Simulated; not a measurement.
# BH3O2Si: single points with varied inputs, part 2 of 2

Gaussian basis; the settings change from run to run.

### 7 r2SCAN50/def2-TZVPP

Options: charge -1, multiplicity 2, atoms shaken by 0.15 Å, D3(BJ) dispersion, high accuracy.

The input, in.yaml:

```yaml
crystal:
  periodic: [false, false, false]
  atoms:
    - {symbol: O, position_ang: [-1.568167, -0.801107, -0.846664]}
    - {symbol: B, position_ang: [-0.402986, -0.537541, -0.708057]}
    - {symbol: O, position_ang: [0.252972, -1.116139, 0.527535]}
    - {symbol: Si, position_ang: [1.182960, 0.784164, 0.580662]}
    - {symbol: H, position_ang: [-1.944424, -0.091165, -1.559275]}
    - {symbol: H, position_ang: [1.000128, 1.388952, 1.768644]}
    - {symbol: H, position_ang: [2.267832, 0.303527, 0.146814]}
basis:
  gaussian: {orbitals: def2-TZVPP}
total_charge: -1
magnetization: {spin_polarized: true, initial_magnetization: 1}
hamiltonian: {xc: {name: r2SCAN50}, dispersion: d3bj}
accuracy: high
output: {forces: true}
```

The run is started by

```sh
> dft run in.yaml --threads 2 --pin off --events-out ev --progress --plain --max-ram 4352MiB
```

Log:

```text
Warning: the engine holds no damping parameters fitted to this dispersion correction and functional, so the run takes those fitted to r2scan50 beside the three-body term, which d3bj leaves out (hamiltonian.dispersion, under Limitations)
Functional definition: r2SCAN50
  name "r2SCAN50"
  cite "Bursch, Neugebauer, Ehlert & Grimme, J. Chem. Phys. 156, 134105 (2022) doi:10.1063/5.0086040"
  cite "Furness, Kaplan, Ning, Perdew & Sun, J. Phys. Chem. Lett. 11, 8208 (2020) doi:10.1021/acs.jpclett.0c02405"
  cite "Furness, Kaplan, Ning, Perdew & Sun, J. Phys. Chem. Lett. 11, 9248 (2020) doi:10.1021/acs.jpclett.0c03077"
  parent r2scan
  parameter a = 0.5
  parameter k0 = 0.174
  parameter k1 = 0.065
  parameter a1 = 4.9479
  exchange = (1 - a)*r2scan_x(k0 = k0, k1 = k1, a1 = a1) + a*exact_x
  correlation = r2scan_c
3050 factors; integrals over basis functions are off by at most 4.8e-9 eV
mean field evaluation 1: about -12689.9203 eV, gradient 1.9e1 eV
mean field evaluation 2: about -12689.4407 eV, gradient 2.6e1 eV
mean field evaluation 4: about -12691.9091 eV, gradient 2.0e0 eV
mean field evaluation 8: about -12692.0895 eV, gradient 5.0e-1 eV
mean field evaluation 16: about -12692.1031 eV, gradient 1.4e-2 eV
mean field evaluation 32: about -12692.1031 eV, gradient 5.2e-6 eV
mean field -12692.10306050 eV, -466.4261844568 hartree, gradient 9.1e-8 eV, S^2 0.842243; 0 other end points of the search recorded, 0 dependent functions left out
the calculation of the forces begins
reference -12692.10306258 eV, -466.4261845332 hartree; 20, 19 occupied and 157, 158 virtual orbitals, 3050 factors
Total energy: -12692.14616023 eV, -466.4277683428 hartree
Atom 0 at    -1.568167    -0.801107    -0.846664 Å, force   -12.063127     1.474168    -4.953893 eV/Å
Atom 1 at    -0.402986    -0.537541    -0.708057 Å, force    12.413961     0.799434     6.007558 eV/Å
Atom 2 at     0.252972    -1.116139     0.527535 Å, force    -0.255083     3.927410    -2.928535 eV/Å
Atom 3 at     1.182960     0.784164     0.580662 Å, force    -7.794314    -1.520845    -3.371777 eV/Å
Atom 4 at    -1.944424    -0.091165    -1.559275 Å, force     1.467368    -3.335068     2.966380 eV/Å
Atom 5 at     1.000128     1.388952     1.768644 Å, force     0.087024     0.772500     3.542063 eV/Å
Atom 6 at     2.267832     0.303527     0.146814 Å, force     6.144172    -2.117598    -1.261795 eV/Å
Dipole moment:    -0.434666     0.190358    -0.216621 e Å
```

It took 41 s on 2 threads of Arm Neoverse V1, shared host; peak memory 1.1 GiB.

Largest force 13.814 eV/Å, ⟨S²⟩ 0.842.

### 8 BCCD(T)/6-31++G**

Set apart from the defaults: atoms shaken by 0.08 Å, correlated electrons set to outside_noble_gas.

The input, in.yaml:

```yaml
crystal:
  periodic: [false, false, false]
  atoms:
    - {symbol: O, position_ang: [-1.629069, -0.936001, -1.103994]}
    - {symbol: B, position_ang: [-0.536026, -0.382862, -0.160796]}
    - {symbol: O, position_ang: [0.251363, -0.989842, 0.785829]}
    - {symbol: Si, position_ang: [0.953482, 0.529337, 0.583447]}
    - {symbol: H, position_ang: [-1.994936, -0.145168, -1.568078]}
    - {symbol: H, position_ang: [0.855473, 1.287412, 1.703677]}
    - {symbol: H, position_ang: [2.308632, 0.505067, -0.127699]}
basis:
  gaussian: {orbitals: "6-31++G**"}
hamiltonian: {xc: {name: HF}}
correlation: {method: bccd_t, electrons: outside_noble_gas}
```

The command is unchanged.

Log:

```text
Functional definition: HF
  name "HF"
  cite "Fock, Z. Phys. 61, 126 (1930) doi:10.1007/BF01340294"
  parent pbe
  exchange = exact_x
  correlation = 0
857 factors; integrals over basis functions are off by at most 1.1e-3 eV
mean field evaluation 1: about -12651.0193 eV, gradient 5.0e1 eV
mean field evaluation 2: about -12651.0648 eV, gradient 5.0e1 eV
mean field evaluation 4: about -12656.2854 eV, gradient 3.6e0 eV
mean field evaluation 8: about -12656.3585 eV, gradient 3.8e-1 eV
mean field evaluation 16: about -12656.2268 eV, gradient 3.6e0 eV
mean field -12656.35933308 eV, -465.1126267023 hartree, gradient 7.6e-6 eV, S^2 0.000000; 0 other end points of the search recorded, 0 dependent functions left out
8 core orbitals not correlated: weight in the atoms' cores, before any rotation towards them, 1.000 or more for the frozen orbitals, at most 0.000 for the correlated occupied ones
reference -12656.35933308 eV, -465.1126267023 hartree; 11, 11 occupied and 79, 79 virtual orbitals, 857 factors
second order -14.90521981 eV of doubles, -0.00000000 eV of singles
cycle   1  -14.91257922 eV  change   -7.4e-3 eV  update   1.2e-1
cycle   2  -15.34303120 eV  change   -4.3e-1 eV  update   4.3e-2
cycle   3  -15.48223218 eV  change   -1.4e-1 eV  update   2.2e-2
cycle   4  -15.46810346 eV  change    1.4e-2 eV  update   6.2e-3
cycle   5  -15.46220181 eV  change    5.9e-3 eV  update   2.4e-3
cycle   6  -15.46236120 eV  change   -1.6e-4 eV  update   9.0e-4
cycle   7  -15.46203180 eV  change    3.3e-4 eV  update   3.8e-4
cycle   8  -15.46175618 eV  change    2.8e-4 eV  update   1.2e-4
cycle   9  -15.46176127 eV  change   -5.1e-6 eV  update   5.0e-5
cycle  10  -15.46181188 eV  change   -5.1e-5 eV  update   2.1e-5
cycle  11  -15.46180785 eV  change    4.0e-6 eV  update   7.6e-6
perturbative correction -0.55944743 eV, -0.0205593138 hartree
Total energy: -12672.38058836 eV, -465.7013969740 hartree
```

Run time: 5.5 s. Hardware: 2 threads of Arm Neoverse V1, shared host; peak memory 0.46 GiB.

### 9 B2PLYP/6-31++G**

This run has high accuracy.

The input, in.yaml:

```yaml
crystal:
  periodic: [false, false, false]
  atoms:
    - {symbol: O, position_ang: [-1.652073, -0.796526, -0.963626]}
    - {symbol: B, position_ang: [-0.566799, -0.392440, -0.286911]}
    - {symbol: O, position_ang: [0.190731, -1.049022, 0.623224]}
    - {symbol: Si, position_ang: [0.912316, 0.523273, 0.465313]}
    - {symbol: H, position_ang: [-2.001561, -0.126829, -1.554729]}
    - {symbol: H, position_ang: [0.878692, 1.302452, 1.726934]}
    - {symbol: H, position_ang: [2.299994, 0.471092, -0.055805]}
basis:
  gaussian: {orbitals: "6-31++G**"}
hamiltonian: {xc: {name: B2PLYP}}
accuracy: high
```

The command is unchanged.

Log:

```text
Functional definition: B2PLYP
  name "B2PLYP"
  cite "Grimme, J. Chem. Phys. 124, 034108 (2006) doi:10.1063/1.2148954"
  cite "Becke, Phys. Rev. A 38, 3098 (1988) doi:10.1103/PhysRevA.38.3098"
  cite "Lee, Yang & Parr, Phys. Rev. B 37, 785 (1988) doi:10.1103/PhysRevB.37.785"
  parameter a = 0.53
  parameter c = 0.27
  exchange = (1 - a)*b88_x + a*exact_x
  correlation = (1 - c)*lyp_c + c*(mp2_os + mp2_ss)
1959 factors; integrals over basis functions are off by at most 3.7e-9 eV
mean field evaluation 1: about -12678.7576 eV, gradient 6.1e1 eV
mean field evaluation 2: about -12678.9915 eV, gradient 6.1e1 eV
mean field evaluation 4: about -12685.6047 eV, gradient 7.7e0 eV
mean field evaluation 8: about -12685.7406 eV, gradient 5.6e-1 eV
mean field evaluation 16: about -12685.7415 eV, gradient 5.6e-5 eV
mean field -12685.74151151 eV, -466.1924018434 hartree, gradient 8.6e-8 eV, S^2 0.000000; 0 other end points of the search recorded, 0 dependent functions left out
8 core orbitals not correlated: weight in the atoms' cores, before any rotation towards them, 1.000 or more for the frozen orbitals, at most 0.000 for the correlated occupied ones
reference -12685.74153887 eV, -466.1924028492 hartree; 11, 11 occupied and 79, 79 virtual orbitals, 1959 factors
second order -18.19901738 eV of doubles, -0.00000000 eV of singles
Total energy: -12690.65527357 eV, -466.3729792684 hartree
```

Wall time 6 s (2 threads of Arm Neoverse V1, shared host); peak memory 0.33 GiB.

### 10 r2SCAN0/cc-pVDZ

Options: D4 dispersion.

in.yaml: that of step 9 with these lines changed.

```diff
@@ -11,4 +11,4 @@
 basis:
-  gaussian: {orbitals: "6-31++G**"}
-hamiltonian: {xc: {name: B2PLYP}}
-accuracy: high
+  gaussian: {orbitals: cc-pVDZ}
+hamiltonian: {xc: {name: r2SCAN0}, dispersion: d4}
+output: {forces: true}
```

Launched as before.

Log:

```text
Functional definition: r2SCAN0
  name "r2SCAN0"
  cite "Bursch, Neugebauer, Ehlert & Grimme, J. Chem. Phys. 156, 134105 (2022) doi:10.1063/5.0086040"
  cite "Furness, Kaplan, Ning, Perdew & Sun, J. Phys. Chem. Lett. 11, 8208 (2020) doi:10.1021/acs.jpclett.0c02405"
  cite "Furness, Kaplan, Ning, Perdew & Sun, J. Phys. Chem. Lett. 11, 9248 (2020) doi:10.1021/acs.jpclett.0c03077"
  parent r2scan
  parameter a = 0.25
  parameter k0 = 0.174
  parameter k1 = 0.065
  parameter a1 = 4.9479
  exchange = (1 - a)*r2scan_x(k0 = k0, k1 = k1, a1 = a1) + a*exact_x
  correlation = r2scan_c
700 factors; integrals over basis functions are off by at most 9.7e-4 eV
mean field evaluation 1: about -12689.0345 eV, gradient 5.5e1 eV
mean field evaluation 2: about -12677.5083 eV, gradient 9.4e1 eV
mean field evaluation 4: about -12694.4571 eV, gradient 5.9e0 eV
mean field evaluation 8: about -12694.6951 eV, gradient 2.3e-1 eV
mean field evaluation 16: about -12694.6953 eV, gradient 1.0e-5 eV
mean field -12694.69529159 eV, -466.5214471923 hartree, gradient 1.0e-5 eV, S^2 0.000000; 0 other end points of the search recorded, 0 dependent functions left out
the calculation of the forces begins
reference -12694.69529922 eV, -466.5214474729 hartree; 19, 19 occupied and 56, 56 virtual orbitals, 700 factors
Total energy: -12694.72683377 eV, -466.5226063462 hartree
Atom 0 at    -1.652073    -0.796526    -0.963626 Å, force    -0.018343    -0.045090     0.006118 eV/Å
Atom 1 at    -0.566799    -0.392440    -0.286911 Å, force    -0.116377    -0.094750    -0.048402 eV/Å
Atom 2 at     0.190731    -1.049022     0.623224 Å, force    -0.433929    -0.812492     0.033028 eV/Å
Atom 3 at     0.912316     0.523273     0.465313 Å, force     0.415863     0.901899    -0.089202 eV/Å
Atom 4 at    -2.001561    -0.126829    -1.554729 Å, force     0.069909     0.021863     0.045687 eV/Å
Atom 5 at     0.878692     1.302452     1.726934 Å, force    -0.011721     0.045361     0.093046 eV/Å
Atom 6 at     2.299994     0.471092    -0.055805 Å, force     0.094598    -0.016791    -0.040276 eV/Å
Dipole moment:    -0.082602     0.466191    -0.283312 e Å
```

It took 2.4 s on 2 threads of Arm Neoverse V1, shared host.

Largest force 0.997 eV/Å, dipole 2.65 D.

### 11 The runs in one table

```
              level  charge  multiplicity  geometry  functions  energy (eV)   time
  rPW86-PBE/cc-pVDZ       0             1   relaxed         75   -12715.898  2.4 s
     r2SCAN50/6-31G       0             1    shaken         46   -12689.393  1.6 s
     PBE0-DH/STO-3G       0             1   relaxed         27   -12531.346  1.2 s
    B2GP-PLYP/6-31G      -1             2   relaxed         46   -12680.670  1.4 s
 rPW86-PBE/def2-SVP       0             1   relaxed         75   -12709.640    6 s
r2SCAN50/def2-TZVPP      -1             2    shaken        177   -12692.146   41 s
  BCCD(T)/6-31++G**       0             1    shaken         98   -12672.381  5.5 s
   B2PLYP/6-31++G**       0             1   relaxed         98   -12690.655    6 s
    r2SCAN0/cc-pVDZ       0             1   relaxed         75   -12694.727  2.4 s
```

### 12 Results

What follows sums up all 2 parts.

| quantity | value |
| --- | --- |
| runs | 9 |
| quickest | PBE0-DH/STO-3G, 1.2 s |
| slowest | r2SCAN50/def2-TZVPP, 41 s |
| spread of total energies, same state and geometry | 184.6 eV |
| dipole, same state and geometry | 2.38 to 2.65 D |

What this shows: Run time spans a factor of 33, from PBE0-DH/STO-3G to r2SCAN50/def2-TZVPP. The jobs differ in tasks and options as well as level. Total energies at one charge and spin differ by 185 eV between levels, so only differences within one level mean anything. At the PBE0-D4/def2-TZVP geometry and in the same state, runs without warnings or point charges leave forces up to 2.58 eV/Å (PBE0-DH/STO-3G), against 7.6 eV/Å where the atoms were moved. At that geometry and state the dipole changes by 11 % between the lowest and highest value.
